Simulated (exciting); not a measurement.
# TbHg (Pm-3m) in exciting: reference runs

How does TbHg come out in PBEsol? The cell is run as given.

All numbers are computed with exciting (release sodium); they aren't measurements. Logs are shortened: lines on timing, memory, paths and dates and some standing lists are left out, and cuts for length are marked.

## (1) The crystal as given

Symmetry: Pm-3m, No. 221, cubic system. The conventional cell has a = 3.678 Å, b = 3.678 Å, c = 3.678 Å, α = 90.00°, β = 90.00°, γ = 90.00°. Around Hg (site symmetry m-3m) lie 8 Tb at 3.19 Å. Tb (site symmetry m-3m) is surrounded by 8 Hg at 3.19 Å.

## (2) Single point, PBEsol, collinear spin, ferromagnetic start

input.xml reads:

```xml
<input>
  <title>TbHg</title>
  <structure speciespath="./" tshift="false">
    <crystal scale="1">
      <basevect>6.950412686374 0.000000000000 0.000000000000</basevect>
      <basevect>0.000000000000 6.950412686374 0.000000000000</basevect>
      <basevect>0.000000000000 0.000000000000 6.950412686374</basevect>
    </crystal>
    <species speciesfile="Hg.xml" rmt="2.3">
      <atom coord="0.000000000000 0.000000000000 0.000000000000" bfcmt="0 0 0"/>
    </species>
    <species speciesfile="Tb.xml" rmt="2.3">
      <atom coord="0.500000000000 0.500000000000 0.500000000000" bfcmt="0 0 -8"/>
    </species>
  </structure>
  <groundstate do="fromscratch" ngridk="7 7 7" rgkmax="9.5" gmaxvr="14" lmaxapw="10" lmaxmat="10" lmaxvr="8" xctype="GGA_PBE_SOL" stype="Fermi Dirac" swidth="0.00183747" nempty="26" ValenceRelativity="iora*" epsengy="1e-05" epspot="1e-05" maxscl="90" tforce="true" outputlevel="normal">
    <spin reducebf="0.5"/>
  </groundstate>
</input>
```

Potentials or basis: all-electron LAPW+lo, shipped species files, valence relativity iora*.

Launch:

```console
$ OMP_NUM_THREADS=1 exciting_smp
```

INFO.OUT:

```text
================================================================================
EXCITING SODIUM started
[... 10 lines left out ...]

 Lattice vectors (cartesian) :
      6.9504126864      0.0000000000      0.0000000000
      0.0000000000      6.9504126864      0.0000000000
      0.0000000000      0.0000000000      6.9504126864

 Reciprocal lattice vectors (cartesian) :
      0.9040017609      0.0000000000      0.0000000000
      0.0000000000      0.9040017609      0.0000000000
      0.0000000000      0.0000000000      0.9040017609

 Unit cell volume                           :     335.7621799018
 Brillouin zone volume                      :       0.7387675810

 Species :    1 (Hg)
     parameters loaded from                 :    Hg.xml
     name                                   :    mercury
     nuclear charge                         :     -80.00000000
     electronic charge                      :      80.00000000
     atomic mass                            :  365653.20120000
     muffin-tin radius                      :       2.30000000
     # of radial points in muffin-tin       :     450

     atomic positions (lattice) :
       1 :   0.00000000  0.00000000  0.00000000

     magnetic fields (cartesian) :
       1 :   0.00000000  0.00000000  0.00000000

 Species :    2 (Tb)
     parameters loaded from                 :    Tb.xml
     name                                   :    terbium
     nuclear charge                         :     -65.00000000
     electronic charge                      :      65.00000000
     atomic mass                            :  289703.17220000
     muffin-tin radius                      :       2.30000000
     # of radial points in muffin-tin       :     450

     atomic positions (lattice) :
       1 :   0.50000000  0.50000000  0.50000000

     magnetic fields (cartesian) :
       1 :   0.00000000  0.00000000 -8.00000000

 Total number of atoms per unit cell        :       2

 Spin treatment                             :    spin-polarised
[... 29 lines left out ...]
 Number of empty states                     :      26
 Total number of valence states             :      90

 Maximum Hamiltonian size                   :     445
 Maximum number of plane-waves              :     413
 Total number of local-orbitals             :      32

 Exchange-correlation type                  :      22
[... 23 lines left out ...]
+ SCF iteration number :    1                                                  +
++++++++++++++++++++++++++++++++++++++++++++++++++++++++++++++++++++++++++++++++
 Total energy                               :    -31238.93276121
 _______________________________________________________________
 Fermi energy                               :         0.40338478
 Kinetic energy                             :     35571.04148160
 Coulomb energy                             :    -66191.64775644
 Exchange energy                            :      -608.65880470
 Correlation energy                         :        -9.66768167
 No external B-field energy in total energy
[... 359 lines left out ...]
 RMS change in effective potential (target) :  0.253776E-02  ( 0.100000E-04)
 Absolute change in total energy   (target) :  0.213475      ( 0.100000E-04)
 Charge distance                   (target) :  0.110563E-02  ( 0.100000E-04)
 Abs. change in max-nonIBS-force   (target) :   0.00000      ( 0.500000E-04)

++++++++++++++++++++++++++++++++++++++++++++++++++++++++++++++++++++++++++++++++
[... 21 further cycles ...]
+ SCF iteration number :   32                                                  +
++++++++++++++++++++++++++++++++++++++++++++++++++++++++++++++++++++++++++++++++
 Total energy                               :    -31371.68024420
 _______________________________________________________________
 Fermi energy                               :         0.35171828
 Kinetic energy                             :     35492.61338926
 Coulomb energy                             :    -66242.50164597
 Exchange energy                            :      -612.07863819
 Correlation energy                         :        -9.71334930
 No external B-field energy in total energy
[... 364 lines left out ...]
 RMS change in effective potential (target) :  0.580760E-08  ( 0.100000E-04)
 Absolute change in total energy   (target) :  0.263948E-05  ( 0.100000E-04)
 Charge distance                   (target) :  0.660770E-09  ( 0.100000E-04)
 Abs. change in max-nonIBS-force   (target) :   0.00000      ( 0.500000E-04)

++++++++++++++++++++++++++++++++++++++++++++++++++++++++++++++++++++++++++++++++
| Convergency criteria checked for the last 2 iterations                       +
| Convergence targets achieved. Performing final SCF iteration                 +
++++++++++++++++++++++++++++++++++++++++++++++++++++++++++++++++++++++++++++++++
 Total energy                               :    -31371.68026453
 _______________________________________________________________
 Fermi energy                               :         0.35171828
 Kinetic energy                             :     35492.61337757
 Coulomb energy                             :    -66242.50165402
 Exchange energy                            :      -612.07863877
 Correlation energy                         :        -9.71334931
 No external B-field energy in total energy
[... 14 lines left out ...]
 Moments :
     interstitial                           :         0.21011791
     moment in muffin-tin spheres :
                  atom     1    Hg          :         0.00062342
                  atom     2    Tb          :         5.66986532
     total moment in muffin-tins            :         5.67048875
     total moment                           :         5.88060665

++++++++++++++++++++++++++++++++++++++++++++++++++++++++++++++++++++++++++++++++
+ Self-consistent loop stopped                                                 +
++++++++++++++++++++++++++++++++++++++++++++++++++++++++++++++++++++++++++++++++
 STATE.OUT is written

--------------------------------------------------------------------------------
- Writing atomic positions and forces                                          -
--------------------------------------------------------------------------------

 Atomic positions (lattice) :
 atom     1  Hg  :     0.00000000    0.00000000    0.00000000
 atom     2  Tb  :     0.50000000    0.50000000    0.50000000

 Total atomic forces including IBS (cartesian) :
 atom     1  Hg  :    -0.00000000    0.00000000    0.00000000
 atom     2  Tb  :     0.00000000    0.00000000    0.00000000

 Atomic force components including IBS (cartesian) :
 atom     1  Hg  :     0.00000000    0.00000000    0.00000000   HF force
                 :     0.00000000    0.00000000    0.00000000   core correction
                 :    -0.00000000    0.00000000    0.00000000   IBS correction
 atom     2  Tb  :    -0.00000000   -0.00000000    0.00000000   HF force
                 :    -0.00000000   -0.00000000    0.00000000   core correction
                 :     0.00000000   -0.00000000    0.00000000   IBS correction

********************************************************************************
[... 7 lines left out ...]
| EXCITING SODIUM stopped                                                      =
================================================================================
```

WARNINGS.OUT:

```text
Inversion symmetry is present. Consider using input%groundstate%solver%type = "inversionsymmetry"
```

Run time: 8.8 min. Hardware: 1 thread of Arm Neoverse N1, shared host; peak memory 0.18 GiB.

Results:

- Free energy: -853666.9961 eV
- Band gap on the k mesh: none (metal or under the smearing width)
- Net moment: 5.88 μB per cell
- Site moments: Hg +0.00; Tb +5.67 μB
- All electrons inside the program's atomic spheres: Hg 77.67; Tb 62.07 (radii Hg 2.3, Tb 2.3 bohr)

Levels at points of the mesh, in eV from the Fermi level:
Spin up:
| k point | band 18 | band 19 | band 20 | band 21 | band 22 | band 23 | band 24 | band 25 |
| --- | --- | --- | --- | --- | --- | --- | --- | --- |
| (0.00, 0.00, 0.00) | -4.02 | -4.02 | -3.25 | 0.25 | 0.25 | 4.45 | 4.45 | 4.45 |
Spin down:
```
           k point  band 13  band 14  band 15  band 16  band 17  band 18
(0.00, 0.00, 0.00)    -7.20    -0.05     0.07     0.07     0.07     0.47
```

Caveat: the magnetic or orbital state may not be the lowest; the log's total energy holds no entropy term; the free energy is that total less TS from the occupations; without U or exact exchange the f levels are misplaced, which can close gaps and shift moments and volumes.
